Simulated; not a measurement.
# In3Se: an energy map of one atom, part 2 of 2

The task, for In3Se: map the energy of atom 1 (In) over a plane.

DFT PBEsol, scalar-relativistic, plane waves, PAW. The steps go on from the part before.

**11. At p = -0.300, q = -0.600**

File input.yaml:

```yaml
crystal:
  lattice:
    - [4.668420868, 0.0, 0.0]
    - [0.0, 4.668420868, 0.0]
    - [0.0, 0.0, 4.668420868]
  atoms:
    - { symbol: In, position: [-0.0642615583, 0.3714768833, 0.5] }
    - { symbol: In, position: [0.5, 0.0, 0.5] }
    - { symbol: In, position: [0.5, 0.5, 0.0] }
    - { symbol: Se, position: [0.0, 0.0, 0.0] }
basis:
  ecutwfc: 420
kpoints:
  mp_grid: { grid: [10, 10, 10] }
hamiltonian:
  xc: pbesol
scf:
  occupations: { method: gaussian, width: 0.15 }
output:
  forces: true
  stress: true
  eigenvalues: true
```

Run with:

```console
dft run input.yaml --threads 2 --pin off --max-ram 5120MiB --backend cpu --events-out ev --progress --plain --runs-dir out
```

Output, shortened:

```text
Warning: RAYON_NUM_THREADS=2 ignored (pool sized by the plan → 2); use --threads N
[...]
Pseudopotentials: kind: paw
Pseudopotential: In, paw, valence charge 13, recommended cutoff 420 eV (normal), In.paw
Pseudopotential: Se, paw, valence charge 16, recommended cutoff 420 eV (normal), Se.paw
Functional definition: PBEsol
[...]
Crystal: 4 atoms, lattice volume = 101.744 Å³
Basis set: ecut = 420 eV, 1935 PW (Γ), exchange–correlation on 64×64×64 points (8 copies of the dense FFT grid, shifted against one another)
Bands: 33, of which v1, the nominal top of the filled ones, is band 28 counted from 1 (27 counted from 0)
Symmetry: 2 space group operations
Space group: Pm (ITA 6), of the structure as read, at distance tolerance 4.7e-5 Å
k-points: 312 of 1000 (time reversal used)
[...]
SCF iter   1: F=—  HF=-22000.399577 eV  |F-HF|=—  |Δ(HF+E_count)|=         —  Δρ=4.17e-3  dr2=2.48e-2  ethr=1.77e-3  ⟨swp⟩=6.8  Hψ=46679  notcnv=0
[...]
SCF iter   7: F=-22000.391442 eV  HF=-22000.391442 eV  |F-HF|=1.25e-8  |Δ(HF+E_count)|=   1.62e-7  Δρ=5.97e-6  dr2=6.76e-8  ethr=1.82e-10  ⟨swp⟩=6.1  Hψ=46810  notcnv=0
[...]
SCF converged after 7 iterations
Free energy (F): -22000.391442 eV
[...]
E sigma→0 (E₀):  -22000.382167 eV
Entropy (-TS):   -0.018550 eV (-4.638 meV/atom)
Fermi energy:    9.924500 eV
[...]
--- Forces (eV/Å), atoms counted from 1 ---
  atom   1  In     1.34798332     1.43522017     0.00000000
  atom   2  In    -1.21945607    -1.37659784     0.00000000
  atom   3  In    -0.37342084     0.33611199     0.00000000
  atom   4  Se     0.24486358    -0.39477234     0.00000000
[...]
--- Stress (GPa, compression-positive) ---
        4.079863       2.243686       0.000000
        2.243686       2.828697       0.000000
        0.000000       0.000000       2.024093
  P = ⅓ Tr σ = 2.9776 GPa (29.776 kbar)
--- Band table (eV; the first three rows and the last of 312) ---
[...]
```

It took 33 s on 2 threads of Intel Xeon Platinum 8488C (Sapphire Rapids), shared host; peak memory 1 GiB.

**12. At p = -0.300, q = 0.000**

input.yaml, as its differences from that of step 11:

```diff
@@ -6,3 +6,3 @@
   atoms:
-    - { symbol: In, position: [-0.0642615583, 0.3714768833, 0.5] }
+    - { symbol: In, position: [-0.0642615583, 0.5, 0.5] }
     - { symbol: In, position: [0.5, 0.0, 0.5] }
```

Run with:

```console
dft run input.yaml --threads 2 --pin off --max-ram 5120MiB --backend cpu --events-out ev --progress --plain --runs-dir out
```

Output, shortened:

```text
[...]
SCF converged after 8 iterations
Free energy (F): -22000.763038 eV
[...]
E sigma→0 (E₀):  -22000.753221 eV
Entropy (-TS):   -0.019634 eV (-4.909 meV/atom)
Fermi energy:    9.888601 eV
[...]
--- Forces (eV/Å), atoms counted from 1 ---
  atom   1  In     0.74882845    -0.00000000     0.00000000
  atom   2  In    -0.46612167     0.00000000     0.00000000
  atom   3  In    -0.46612167    -0.00000000     0.00000000
  atom   4  Se     0.18340573     0.00000000     0.00000000
[...]
--- Stress (GPa, compression-positive) ---
        0.101280      -0.000000       0.000000
       -0.000000       0.662431       0.000000
        0.000000       0.000000       0.662431
  P = ⅓ Tr σ = 0.4754 GPa (4.754 kbar)
--- Band table (eV; the first three rows and the last of 126) ---
[...]
```

Wall time 14 s (2 threads of Intel Xeon Platinum 8488C (Sapphire Rapids), shared host); peak memory 0.63 GiB.

**13. p = 0.000, q = -0.300**

input.yaml, as its differences from that of step 12:

```diff
@@ -6,3 +6,3 @@
   atoms:
-    - { symbol: In, position: [-0.0642615583, 0.5, 0.5] }
+    - { symbol: In, position: [0.0, 0.4357384417, 0.5] }
     - { symbol: In, position: [0.5, 0.0, 0.5] }
@@ -22 +22,5 @@
   eigenvalues: true
+  write_density: true
+  write_potential: true
+  elf: true
+  volumetric_format: npy
```

Run with:

```console
dft run input.yaml --threads 2 --pin off --max-ram 5120MiB --backend cpu --events-out ev --progress --plain --runs-dir out
```

Output, shortened:

```text
Warning: RAYON_NUM_THREADS=2 ignored (pool sized by the plan → 2); use --threads N
[...]
[... 4 set-up lines as earlier in the session ...]
[...]
Crystal: 4 atoms, lattice volume = 101.744 Å³
Basis set: ecut = 420 eV, 1935 PW (Γ), exchange–correlation on 64×64×64 points (8 copies of the dense FFT grid, shifted against one another)
Bands: 33, of which v1, the nominal top of the filled ones, is band 28 counted from 1 (27 counted from 0)
Symmetry: 4 space group operations
Space group: Pmm2 (ITA 25), of the structure as read, at distance tolerance 4.7e-5 Å
k-points: 216 of 1000 (time reversal used)
[...]
SCF iter   1: F=—  HF=-22000.823731 eV  |F-HF|=—  |Δ(HF+E_count)|=         —  Δρ=3.68e-3  dr2=2.38e-2  ethr=1.77e-3  ⟨swp⟩=6.9  Hψ=29035  notcnv=0
[...]
SCF iter   8: F=-22000.812019 eV  HF=-22000.812019 eV  |F-HF|=1.27e-9  |Δ(HF+E_count)|=   7.64e-8  Δρ=2.76e-6  dr2=1.04e-8  ethr=1.82e-10  ⟨swp⟩=11.1  Hψ=53123  notcnv=0
[...]
SCF converged after 8 iterations
Free energy (F): -22000.812019 eV
[...]
E sigma→0 (E₀):  -22000.802570 eV
Entropy (-TS):   -0.018898 eV (-4.725 meV/atom)
Fermi energy:    9.915024 eV
[...]
--- Forces (eV/Å), atoms counted from 1 ---
  atom   1  In     0.00000000     0.43925125     0.00000000
  atom   2  In     0.00000000    -0.46789431     0.00000000
  atom   3  In     0.00000000     0.17111179     0.00000000
  atom   4  Se     0.00000000    -0.14247805     0.00000000
[...]
--- Stress (GPa, compression-positive) ---
        0.846537       0.000000       0.000000
        0.000000       0.422077       0.000000
        0.000000       0.000000       0.334439
  P = ⅓ Tr σ = 0.5344 GPa (5.344 kbar)
--- Band table (eV; the first three rows and the last of 216) ---
[...]
```

It took 30 s on 2 threads of Intel Xeon Platinum 8488C (Sapphire Rapids), shared host; peak memory 0.8 GiB.

Density in a lattice plane of the grid's cell (edges 4.67 and 4.67 Å, at 0.000 of the third edge), which holds In and Se.

Ten even steps from '0' (0.04 e/Å³) to '9' (45.31 e/Å³):
```
641000000000000000000014
110000000000000000000001
000000000000000000000000
000000000000000000000000
000000000000000000000000
000000000000000000000000
000000000000000000000000
000000000001110000000000
000000000011211000000000
000000000012221000000000
000000000011211000000000
000000000001110000000000
000000000000000000000000
000000000000000000000000
000000000000000000000000
000000000000000000000000
000000000000000000000000
110000000000000000000001
641000000000000000000014
972000000000000000000027
```
Columns run along the first of these edges and rows up along the second, over one cell in 24 and 20 even steps from the bottom left corner. Atoms in the plane (fractional): In at (0.50, 0.50), Se at (0.00, 0.00).

ELF in the same plane.

Ten even steps from '0' (0.00) to '9' (0.79):
```
236999863110001136899963
678999753111111135799987
999998642111111124689999
999986422222222222468999
888753222223332222235788
665432222333333322223456
332222223333233332222223
111112233321012333221111
001122333200000233322110
001122333100000133322110
001122333200000233322110
111112233321012333221111
332222223333233332222223
665432222333333322223456
888753222223332222235788
999986422222222222468999
999998642111111124689999
678999753111111135799987
236999863110001136899963
125899874210001247899852
```
Columns run along the first of these edges and rows up along the second, over one cell in 24 and 20 even steps from the bottom left corner. Atoms in the plane (fractional): In at (0.50, 0.50), Se at (0.00, 0.00).

Both are smooth fields of the valence electrons: close to the nuclei they are not physical.

Outside the cores ELF peaks at 0.80 in the shell around Se, 0.8 Å from Se.

**14. The same system, input altered**

input.yaml, as its differences from that of step 13:

```diff
@@ -16,11 +16,9 @@
   xc: pbesol
+  hubbard: { sites: [{ species: In, l: p, u_eff: -5.0 }] }
 scf:
   occupations: { method: gaussian, width: 0.15 }
+  max_iter: 80
 output:
   forces: true
+  eigenvalues: true
   stress: true
-  eigenvalues: true
-  write_density: true
-  write_potential: true
-  elf: true
-  volumetric_format: npy
```

Run with:

```console
dft run input.yaml --threads 2 --pin off --max-ram 5120MiB --backend cpu --events-out ev --progress --plain --runs-dir out
```

Output, shortened:

```text
Warning: RAYON_NUM_THREADS=2 ignored (pool sized by the plan → 2); use --threads N
In: projections on atomic orbitals take those of the free atom [Kr] 4d10 5s2 5p1, of charge +0.00 (hamiltonian.pseudopotentials.projection_atoms); the dataset's partial waves leave at most 3.8e-6 of an orbital's norm unspanned inside its sphere
Se: projections on atomic orbitals take those of the free atom [Ar] 3d10 4s2 4p4, of charge +0.00 (hamiltonian.pseudopotentials.projection_atoms); the dataset's partial waves leave at most 2.3e-6 of an orbital's norm unspanned inside its sphere
[...]
[... 4 set-up lines as earlier in the session ...]
[...]
Crystal: 4 atoms, lattice volume = 101.744 Å³
[...]
SCF iter   1: F=—  HF=-22013.517765 eV  |F-HF|=—  |Δ(HF+E_count)|=         —  Δρ=6.83e-2  dr2=1.45e1  ethr=3.10e-3  ⟨swp⟩=6.7  Hψ=28387  notcnv=0
[...]
SCF iter   9: F=-22009.581743 eV  HF=-22009.581743 eV  |F-HF|=9.68e-9  |Δ(HF+E_count)|=   8.04e-8  Δρ=5.21e-6  dr2=2.94e-8  ethr=1.82e-10  ⟨swp⟩=8.6  Hψ=33375  notcnv=0
[...]
SCF converged after 9 iterations
Free energy (F): -22009.581743 eV
[...]
E sigma→0 (E₀):  -22009.571002 eV
Entropy (-TS):   -0.021482 eV (-5.371 meV/atom)
Fermi energy:    9.227537 eV
[...]
--- Forces (eV/Å), atoms counted from 1 ---
  atom   1  In     0.00000000     0.21569610     0.00000000
  atom   2  In     0.00000000    -0.33482688     0.00000000
  atom   3  In     0.00000000     0.22753662     0.00000000
  atom   4  Se     0.00000000    -0.10840130     0.00000000
[...]
--- Stress (GPa, compression-positive) ---
       -3.248359       0.000000       0.000000
        0.000000      -3.574995       0.000000
        0.000000       0.000000      -3.739879
  P = ⅓ Tr σ = -3.5211 GPa (-35.211 kbar)
--- Band table (eV; the first three rows and the last of 216) ---
[...]
Occupation matrices written to <dir>
```

It took 34 s on 2 threads of Intel Xeon Platinum 8488C (Sapphire Rapids), shared host; peak memory 1.2 GiB.

**15. A look at that input**

This run ends as converged. Convergence says nothing about whether the input makes sense.

In the input, hamiltonian.hubbard.sites is [{species: In, l: p, u_eff: -5.0}]. The Hubbard parameter is far from any physical value.

The way back: delete hamiltonian.hubbard.sites.

| run | ending | energy change | pressure (GPa) | gap (eV) | force (eV/Å) | cycles | time |
| --- | --- | --- | --- | --- | --- | --- | --- |
| step 13 | converged | 0 | 0.5 | 0.00 | 0.47 | 8 | 30 s |
| altered | converged | -2.19 eV/atom (U changed: no physical gain or loss) | -3.5 | 0.00 | 0.33 | 9 | 34 s |

Changing the Hubbard U moves the energy by -2.19 eV/atom, and the pressure goes from 0.5 to -3.5 GPa and the largest force goes from 0.47 to 0.33 eV/Å. The U term adds an energy of its own, so the shift says nothing about which run is better.

**16. The scan collected**

Energy above the undisturbed cell in eV/cell; points alike by symmetry are filled in, and a dash was not computed:

```
 p \ q  -0.600  -0.300  0.000  0.300  0.600
-0.600   1.145   0.610  0.462  0.610  1.145
-0.300   0.483       –  0.112      –  0.483
 0.000   0.287   0.063  0.000  0.063  0.287
 0.300   0.483       –  0.112      –  0.483
 0.600   1.145   0.610  0.462  0.610  1.145
```

Pressure in GPa:

| p \ q | -0.600 | -0.300 | 0.000 | 0.300 | 0.600 |
| --- | --- | --- | --- | --- | --- |
| -0.600 | 5.5 | 2.8 | 1.9 | 2.8 | 5.5 |
| -0.300 | 3.0 | – | 0.5 | – | 3.0 |
| 0.000 | 2.2 | 0.5 | 0.0 | 0.5 | 2.2 |
| 0.300 | 3.0 | – | 0.5 | – | 3.0 |
| 0.600 | 5.5 | 2.8 | 1.9 | 2.8 | 5.5 |

**17. Outcome**

The summary covers parts 1 to 2.

| quantity | value |
| --- | --- |
| highest point | 1.145 eV/cell at (p, q) = (-0.600, -0.600) |
| lowest point away from the origin | 0.063 eV/cell at (0.000, -0.300) |
| step 3, run with spin_polarized 2.5 (against step 2) | refused |
| step 8, run with ecutwfc 450 eV (against step 7) | -0.5 meV/atom |
| step 14, run with hubbard.sites [{species: In, l: p, u_eff: -5.0}] (against step 13) | converged, 9 SCF cycles; not a sound result |

No computed point lies below the origin. Read as harmonic, the points at ±0.300 Å give force constants of 2.48 eV/Å² along p and 1.39 eV/Å² along q: the atom moves more easily along q. Spin polarisation is off in the runs that give these values; a magnetic solution could lie lower.
